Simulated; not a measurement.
**Zr3N2: pulling the crystal apart**

The task, for Zr3N2: open the crystal across a (0 0 1) plane.

Computed with an electronic-structure code (DFT r2SCAN, scalar-relativistic, plane waves, PAW, unless a step's input says otherwise).

2 further runs of the same task are left out: 2 set aside as unsound or not needed.

## Step 1: The structure to begin with

It takes space group R-3c (No. 167, trigonal). The conventional cell has a = 5.647 Å, b = 5.647 Å, c = 15.708 Å, α = 90.00°, β = 90.00°, γ = 120.00°. Zr (site symmetry 2) is surrounded by 4 N at 2.27 to 2.30 Å. N (site symmetry 3) is surrounded by 6 Zr at 2.27 to 2.30 Å.

Coordinates:

```cif
data_structure
_symmetry_space_group_name_H-M 'P 1'
_symmetry_Int_Tables_number 1
_cell_length_a 5.6472
_cell_length_b 5.6472
_cell_length_c 10.9679
_cell_angle_alpha 75.081
_cell_angle_beta 75.081
_cell_angle_gamma 60.000
_cell_volume 289.22
loop_
_atom_site_label
_atom_site_type_symbol
_atom_site_fract_x
_atom_site_fract_y
_atom_site_fract_z
_atom_site_occupancy
Zr1 Zr 0.95021 0.62500 0.12500 1
Zr2 Zr 0.45021 0.12500 0.62500 1
Zr3 Zr 0.62500 0.29979 0.12500 1
Zr4 Zr 0.12500 0.79979 0.62500 1
Zr5 Zr 0.29979 0.95021 0.12500 1
Zr6 Zr 0.79979 0.45021 0.62500 1
Zr7 Zr 0.20021 0.54979 0.37500 1
Zr8 Zr 0.70021 0.04979 0.87500 1
Zr9 Zr 0.87500 0.20021 0.37500 1
Zr10 Zr 0.37500 0.70021 0.87500 1
Zr11 Zr 0.54979 0.87500 0.37500 1
Zr12 Zr 0.04979 0.37500 0.87500 1
N1 N 0.33075 0.33075 0.00775 1
N2 N 0.83075 0.83075 0.50775 1
N3 N 0.41925 0.41925 0.74225 1
N4 N 0.91925 0.91925 0.24225 1
N5 N 0.08075 0.08075 0.75775 1
N6 N 0.58075 0.58075 0.25775 1
N7 N 0.16925 0.16925 0.49225 1
N8 N 0.66925 0.66925 0.99225 1
```

It goes back to an entry of the Materials Project, which need not be the stable form.

It is built from the cell relaxed beforehand with the same method (14.46 Å³/atom).

## Step 2: The undisturbed cell

input.yaml

```yaml
crystal:
  lattice:
    - [-5.647236862, 0.0, 0.0]
    - [-2.823618431, -4.8906505836, 0.0]
    - [-2.823618431, -1.6302168612, 10.472032336]
  atoms:
    - { symbol: Zr, position: [0.9502125476, 0.625, 0.125] }
    - { symbol: Zr, position: [0.4502125476, 0.125, 0.625] }
    - { symbol: Zr, position: [0.625, 0.2997874524, 0.125] }
    - { symbol: Zr, position: [0.125, 0.7997874524, 0.625] }
    - { symbol: Zr, position: [0.2997874524, 0.9502125476, 0.125] }
    - { symbol: Zr, position: [0.7997874524, 0.4502125476, 0.625] }
    - { symbol: Zr, position: [0.2002125476, 0.5497874524, 0.375] }
    - { symbol: Zr, position: [0.7002125476, 0.0497874524, 0.875] }
    - { symbol: Zr, position: [0.875, 0.2002125476, 0.375] }
    - { symbol: Zr, position: [0.375, 0.7002125476, 0.875] }
    - { symbol: Zr, position: [0.5497874524, 0.875, 0.375] }
    - { symbol: Zr, position: [0.0497874524, 0.375, 0.875] }
    - { symbol: "N", position: [0.3307483583, 0.3307483583, 0.007754925] }
    - { symbol: "N", position: [0.8307483583, 0.8307483583, 0.507754925] }
    - { symbol: "N", position: [0.4192516417, 0.4192516417, 0.742245075] }
    - { symbol: "N", position: [0.9192516417, 0.9192516417, 0.242245075] }
    - { symbol: "N", position: [0.0807483583, 0.0807483583, 0.757754925] }
    - { symbol: "N", position: [0.5807483583, 0.5807483583, 0.257754925] }
    - { symbol: "N", position: [0.1692516417, 0.1692516417, 0.492245075] }
    - { symbol: "N", position: [0.6692516417, 0.6692516417, 0.992245075] }
basis:
  ecutwfc: 500
kpoints:
  mp_grid: { grid: [8, 8, 4] }
hamiltonian:
  xc: r2scan
scf:
  occupations: { method: gaussian, width: 0.15 }
output:
  forces: true
  stress: true
  eigenvalues: true
```

The run is started by

```sh
$ dft run input.yaml --threads 2 --pin off --max-ram 5120MiB --backend cpu --events-out ev --progress --plain --runs-dir out
```

The program printed, cut to the lines that bear on the results:

```text
Warning: crystal.symmetry: narrowed to the stabiliser of the k-point mesh — unitary ops 24 → 8; excluded 16 operations that carry a point of the 8×8×4 mesh (shift [0, 0, 0]) off the mesh (the run samples exactly the mesh kpoints.mp_grid names, as under crystal.symmetry.detect: false, and [...]
Warning: RAYON_NUM_THREADS=2 ignored (pool sized by the plan → 2); use --threads N
[...]
Pseudopotentials: kind: paw
Pseudopotential: Zr, paw, valence charge 12, recommended cutoff 500 eV (meta_gga), Zr.paw
Pseudopotential: N, paw, valence charge 5, recommended cutoff 500 eV (meta_gga), N.paw
Functional definition: r2SCAN
[...]
Crystal: 20 atoms, lattice volume = 289.224 Å³
Basis set: ecut = 500 eV, 7353 PW (Γ), exchange–correlation on 180×180×320 points (64 copies of the dense FFT grid, shifted against one another)
Bands: 112, of which v1, the nominal top of the filled ones, is band 92 counted from 1 (91 counted from 0)
Symmetry: 8 space group operations
k-points: 78 of 256
[...]
SCF iter   1: F=—  HF=-53449.931083 eV  |F-HF|=—  |Δ(HF+E_count)|=         —  Δρ=1.47e-2  dr2=8.05e-1  dr2_τ=1.00e0  ethr=1.77e-3  ⟨swp⟩=5.5  Hψ=34524  notcnv=0
[...]
SCF iter   8: F=-53450.539527 eV  HF=-53450.539527 eV  |F-HF|=2.64e-8  |Δ(HF+E_count)|=   9.57e-7  Δρ=3.83e-6  dr2=5.38e-8  dr2_τ=1.02e-9  ethr=5.43e-11  ⟨swp⟩=10.2  Hψ=42866  notcnv=0
[...]
SCF converged after 8 iterations
Free energy (F): -53450.539527 eV
[...]
E sigma→0 (E₀):  -53450.495492 eV
Entropy (-TS):   -0.088070 eV (-4.403 meV/atom)
Fermi energy:    15.661900 eV
[...]
--- Forces (eV/Å), atoms counted from 1 ---
  atom   1  Zr    -0.00090732     0.00187320     0.00031905
  atom   2  Zr    -0.00090732     0.00187320     0.00031905
  atom   3  Zr    -0.00116858     0.00172237    -0.00031905
  atom   4  Zr    -0.00116858     0.00172237    -0.00031905
  atom   5  Zr    -0.00021921     0.00037968     0.00000000
  atom   6  Zr    -0.00021921     0.00037968     0.00000000
  atom   7  Zr     0.00021921    -0.00037968     0.00000000
  atom   8  Zr     0.00021921    -0.00037968     0.00000000
[...]
--- Stress (GPa, compression-positive) ---
       -0.008134      -0.009459       0.000182
       -0.009459       0.002788       0.000105
        0.000182       0.000105       0.010081
  P = ⅓ Tr σ = 0.0016 GPa (0.016 kbar)
--- Band table (eV; the first three rows and the last of 78) ---
[...]
```

Run time: 83 s. Hardware: 2 threads of Intel Xeon Platinum 8488C (Sapphire Rapids), shared host; peak memory 2.8 GiB.

The cell is repeated 2 times, 20 atoms in all. Reference values: F = -53450.5395 eV; pressure 0.00 GPa; largest force 0.003 eV/Å; gap on the mesh none (metal).

## Step 3: Next: pulling the crystal apart

The cut lies on the cell's a–b face, a (0 0 1) plane of area 27.62 Å², between layers 1.23 Å apart (N below, Zr above); the cell is 10.5 Å thick. Vector c is lengthened by d along the normal with the atoms' Cartesian places fixed: one unrelaxed cut per cell.

## Step 4: At d = 1.00 Å

input.yaml

```yaml
crystal:
  lattice:
    - [-5.647236862, 0.0, 0.0]
    - [-2.823618431, -4.8906505836, 0.0]
    - [-2.823618431, -1.6302168612, 11.472032336]
  atoms:
    - { symbol: Zr, position: [0.9737073675, 0.6484948199, 0.7381155404] }
    - { symbol: Zr, position: [0.459179282, 0.1339667344, 0.2816997969] }
    - { symbol: Zr, position: [0.6484948199, 0.3232822723, 0.7381155404] }
    - { symbol: Zr, position: [0.1339667344, 0.8087541868, 0.2816997969] }
    - { symbol: Zr, position: [0.3232822723, 0.9737073675, 0.7381155404] }
    - { symbol: Zr, position: [0.8087541868, 0.459179282, 0.2816997969] }
    - { symbol: Zr, position: [0.2019152392, 0.551490144, 0.0534919251] }
    - { symbol: Zr, position: [0.7164433247, 0.0660182295, 0.5099076686] }
    - { symbol: Zr, position: [0.8767026916, 0.2019152392, 0.0534919251] }
    - { symbol: Zr, position: [0.3912307771, 0.7164433247, 0.5099076686] }
    - { symbol: Zr, position: [0.551490144, 0.8767026916, 0.0534919251] }
    - { symbol: Zr, position: [0.0660182295, 0.3912307771, 0.5099076686] }
    - { symbol: "N", position: [0.3508364853, 0.3508364853, 0.6310905442] }
    - { symbol: "N", position: [0.8363083998, 0.8363083998, 0.1746748007] }
    - { symbol: "N", position: [0.431625069, 0.431625069, 0.388724793] }
    - { symbol: "N", position: [0.9461531545, 0.9461531545, 0.8451405365] }
    - { symbol: "N", position: [0.0935724425, 0.0935724425, 0.4028826725] }
    - { symbol: "N", position: [0.608100528, 0.608100528, 0.859298416] }
    - { symbol: "N", position: [0.1743610262, 0.1743610262, 0.1605169213] }
    - { symbol: "N", position: [0.6888891117, 0.6888891117, 0.6169326648] }
basis:
  ecutwfc: 500
kpoints:
  mp_grid: { grid: [8, 8, 4] }
hamiltonian:
  xc: r2scan
scf:
  occupations: { method: gaussian, width: 0.15 }
output:
  forces: true
  stress: true
  eigenvalues: true
  write_density: true
  write_potential: true
  elf: true
  volumetric_format: npy
```

The run is started by

```sh
$ dft run input.yaml --threads 2 --pin off --max-ram 5120MiB --backend cpu --events-out ev --progress --plain --runs-dir out
```

The program printed, cut to the lines that bear on the results:

```text
Warning: crystal.symmetry: narrowed to the stabiliser of the k-point mesh — unitary ops 3 → 1; excluded 2 operations that carry a point of the 8×8×4 mesh (shift [0, 0, 0]) off the mesh (the run samples exactly the mesh kpoints.mp_grid names, as under crystal.symmetry.detect: false, and [...]
Warning: RAYON_NUM_THREADS=2 ignored (pool sized by the plan → 2); use --threads N
[...]
[... 4 set-up lines as earlier in the session ...]
[...]
Crystal: 20 atoms, lattice volume = 316.842 Å³
Basis set: ecut = 500 eV, 8021 PW (Γ), exchange–correlation on 180×180×360 points (64 copies of the dense FFT grid, shifted against one another)
Bands: 112, of which v1, the nominal top of the filled ones, is band 92 counted from 1 (91 counted from 0)
Symmetry: 1 space group operations
k-points: 132 of 256 (time reversal used)
[...]
SCF iter  11: F=-53444.734597 eV  HF=-53444.734597 eV  |F-HF|=2.26e-8  |Δ(HF+E_count)|=   1.66e-8  Δρ=2.79e-6  dr2=4.02e-8  dr2_τ=4.08e-9  ethr=5.43e-11  ⟨swp⟩=16.1  Hψ=101921  notcnv=0
[...]
SCF converged after 11 iterations
Free energy (F): -53444.734597 eV
[...]
E sigma→0 (E₀):  -53444.667280 eV
Entropy (-TS):   -0.134634 eV (-6.732 meV/atom)
Fermi energy:    14.124939 eV
[...]
--- Forces (eV/Å), atoms counted from 1 ---
  atom   1  Zr     0.39265367    -0.79422024     2.13662448
  atom   2  Zr     0.07843062     0.05023393    -0.31506031
  atom   3  Zr    -0.88410936     0.05691526     2.13652603
  atom   4  Zr     0.00403584    -0.09313562    -0.31532590
  atom   5  Zr     0.49131569     0.73765153     2.13634019
  atom   6  Zr    -0.08253927     0.04325294    -0.31519186
  atom   7  Zr     0.17657555     0.35878551    -1.61343670
  atom   8  Zr    -0.00731301    -0.03293746     0.16175287
[...]
--- Stress (GPa, compression-positive) ---
       -3.368158      -0.000082      -0.000274
       -0.000082      -3.368128      -0.000312
       -0.000274      -0.000312     -14.708328
  P = ⅓ Tr σ = -7.1482 GPa (-71.482 kbar)
--- Band table (eV; the first three rows and the last of 132) ---
[...]
```

Run time: 6.3 min. Hardware: 2 threads of Intel Xeon Platinum 8488C (Sapphire Rapids), shared host; peak memory 4.1 GiB.

Density in a lattice plane of the grid's cell (edges 5.65 and 5.65 Å, at 0.053 of the third edge), which holds Zr.

Ten even steps from ' ' (0.12 e/Å³) to '@' (4.02 e/Å³):
```
                  ::**@@@@@@%%++::              
                  ..++@@@@##@@@@++..            
                    ::**@@%%%%@@##--            
                    ..--**@@@@@@##==..          
    ......              ::==****++--..          
..::======::..            ....::::..            
..--**%%@@##==::                                
..--##@@@@@@@@++::                              
  ::++@@%%**@@%%==..                            
    ::**@@@@@@@@**::                            
      ::++%%@@%%++::                            
        ..--====--..                ......      
            ......                ::--====--..  
                                ..--**%%@@%%++::
::                                ::**@@@@@@@@**
++..                              ..++@@@@##%%@@
##--                                ::++@@@@@@@@
**--..                                ..==##@@%%
--::              ..::::::..            ..::====
..                ::==**##++--..              ..
```
Columns run along the first of these edges and rows up along the second, over one cell in 24 and 20 even steps from the bottom left corner. Atoms in the plane (fractional): Zr at (0.20, 0.55), Zr at (0.88, 0.20), Zr at (0.55, 0.88).

ELF in the same plane.

Values, 12 rows by 12 columns:
```
0.16 0.31 0.59 0.50 0.23 0.79 0.43 0.54 0.69 0.16 0.24 0.19
0.13 0.17 0.42 0.67 0.35 0.57 0.71 0.29 0.79 0.32 0.17 0.23
0.17 0.38 0.34 0.28 0.45 0.23 0.57 0.79 0.78 0.38 0.13 0.15
0.40 0.80 0.79 0.66 0.22 0.29 0.17 0.24 0.35 0.25 0.28 0.23
0.32 0.78 0.23 0.61 0.62 0.14 0.30 0.23 0.23 0.39 0.62 0.47
0.24 0.59 0.66 0.45 0.80 0.26 0.24 0.28 0.23 0.34 0.55 0.61
0.28 0.15 0.56 0.80 0.76 0.34 0.27 0.21 0.15 0.32 0.30 0.23
0.12 0.18 0.14 0.17 0.23 0.23 0.46 0.30 0.32 0.76 0.79 0.56
0.58 0.14 0.35 0.27 0.15 0.29 0.64 0.53 0.32 0.79 0.39 0.66
0.81 0.24 0.26 0.35 0.18 0.17 0.43 0.62 0.25 0.64 0.62 0.30
0.78 0.34 0.15 0.18 0.12 0.30 0.33 0.28 0.28 0.16 0.64 0.79
0.41 0.25 0.28 0.19 0.22 0.77 0.80 0.71 0.22 0.17 0.11 0.29
```
Columns run along the first of these edges and rows up along the second, over one cell in 12 and 12 even steps from the bottom left corner. Atoms in the plane (fractional): Zr at (0.20, 0.55), Zr at (0.88, 0.20), Zr at (0.55, 0.88).

Both are smooth fields of the valence electrons: close to the nuclei they are not physical.

The highest ELF values outside the cores: 0.84 beside N, off the lines to its neighbours, 0.7 Å from N; 0.84 in the shell around N, 0.7 Å from N; 0.84 between the atoms, 2.5 Å from Zr.

## Step 5: Point d = 3.00 Å

input.yaml

```yaml
crystal:
  lattice:
    - [-5.647236862, 0.0, 0.0]
    - [-2.823618431, -4.8906505836, 0.0]
    - [-2.823618431, -1.6302168612, 13.472032336]
  atoms:
    - { symbol: Zr, position: [1.0102331874, 0.6850206398, 0.6285380806] }
    - { symbol: Zr, position: [0.4731192622, 0.1479067146, 0.2398798562] }
    - { symbol: Zr, position: [0.6850206398, 0.3598080922, 0.6285380806] }
    - { symbol: Zr, position: [0.1479067146, 0.822694167, 0.2398798562] }
    - { symbol: Zr, position: [0.3598080922, 1.0102331874, 0.6285380806] }
    - { symbol: Zr, position: [0.822694167, 0.4731192622, 0.2398798562] }
    - { symbol: Zr, position: [0.2045622996, 0.5541372044, 0.0455507439] }
    - { symbol: Zr, position: [0.7416762248, 0.0912511296, 0.4342089684] }
    - { symbol: Zr, position: [0.879349752, 0.2045622996, 0.0455507439] }
    - { symbol: Zr, position: [0.4164636772, 0.7416762248, 0.4342089684] }
    - { symbol: Zr, position: [0.5541372044, 0.879349752, 0.0455507439] }
    - { symbol: Zr, position: [0.0912511296, 0.4164636772, 0.4342089684] }
    - { symbol: "N", position: [0.3820661482, 0.3820661482, 0.5374015553] }
    - { symbol: "N", position: [0.8449522231, 0.8449522231, 0.1487433308] }
    - { symbol: "N", position: [0.4508612062, 0.4508612062, 0.3310163815] }
    - { symbol: "N", position: [0.9879751313, 0.9879751313, 0.719674606] }
    - { symbol: "N", position: [0.1135091857, 0.1135091857, 0.343072443] }
    - { symbol: "N", position: [0.6506231108, 0.6506231108, 0.7317306675] }
    - { symbol: "N", position: [0.1823042436, 0.1823042436, 0.1366872693] }
    - { symbol: "N", position: [0.7194181687, 0.7194181687, 0.5253454938] }
basis:
  ecutwfc: 500
kpoints:
  mp_grid: { grid: [8, 8, 4] }
hamiltonian:
  xc: r2scan
scf:
  occupations: { method: gaussian, width: 0.15 }
output:
  forces: true
  stress: true
  eigenvalues: true
```

The run is started by

```sh
$ dft run input.yaml --threads 2 --pin off --max-ram 5120MiB --backend cpu --events-out ev --progress --plain --runs-dir out
```

The program printed, cut to the lines that bear on the results:

```text
Warning: crystal.symmetry: narrowed to the stabiliser of the k-point mesh — unitary ops 3 → 1; excluded 2 operations that carry a point of the 8×8×4 mesh (shift [0, 0, 0]) off the mesh (the run samples exactly the mesh kpoints.mp_grid names, as under crystal.symmetry.detect: false, and [...]
Warning: RAYON_NUM_THREADS=2 ignored (pool sized by the plan → 2); use --threads N
[...]
[... 4 set-up lines as earlier in the session ...]
[...]
Crystal: 20 atoms, lattice volume = 372.080 Å³
Basis set: ecut = 500 eV, 9499 PW (Γ), exchange–correlation on 180×180×432 points (64 copies of the dense FFT grid, shifted against one another)
Bands: 112, of which v1, the nominal top of the filled ones, is band 92 counted from 1 (91 counted from 0)
[... 1 set-up line as earlier in the session ...]
k-points: 132 of 256 (time reversal used)
[...]
SCF iter   9: F=-53438.841245 eV  HF=-53438.841245 eV  |F-HF|=1.29e-8  |Δ(HF+E_count)|=   2.34e-7  Δρ=3.36e-6  dr2=6.87e-8  dr2_τ=4.94e-9  ethr=5.43e-11  ⟨swp⟩=15.0  Hψ=74322  notcnv=0
[...]
SCF converged after 9 iterations
Free energy (F): -53438.841245 eV
[...]
E sigma→0 (E₀):  -53438.753818 eV
Entropy (-TS):   -0.174855 eV (-8.743 meV/atom)
Fermi energy:    11.269412 eV
[...]
--- Forces (eV/Å), atoms counted from 1 ---
  atom   1  Zr     1.08295786    -1.90053697     3.07245722
  atom   2  Zr     0.08645539    -0.04990716    -0.33058742
  atom   3  Zr    -2.18738756     0.01240422     3.07245001
  atom   4  Zr    -0.08644265    -0.04992644    -0.33059164
  atom   5  Zr     1.10443880     1.88812883     3.07245288
  atom   6  Zr    -0.00001320     0.09982929    -0.33059256
  atom   7  Zr     0.64359581     0.28025336     0.32551804
  atom   8  Zr     0.02557961     0.16470800     0.06769336
[...]
--- Stress (GPa, compression-positive) ---
       -3.707957       0.000001      -0.000018
        0.000001      -3.707942       0.000003
       -0.000018       0.000003      -6.618925
  P = ⅓ Tr σ = -4.6783 GPa (-46.783 kbar)
--- Band table (eV; the first three rows and the last of 132) ---
[...]
```

It took 4.9 min on 2 threads of Intel Xeon Platinum 8488C (Sapphire Rapids), shared host; peak memory 4.8 GiB.

(Continued in part 2 of 2.)
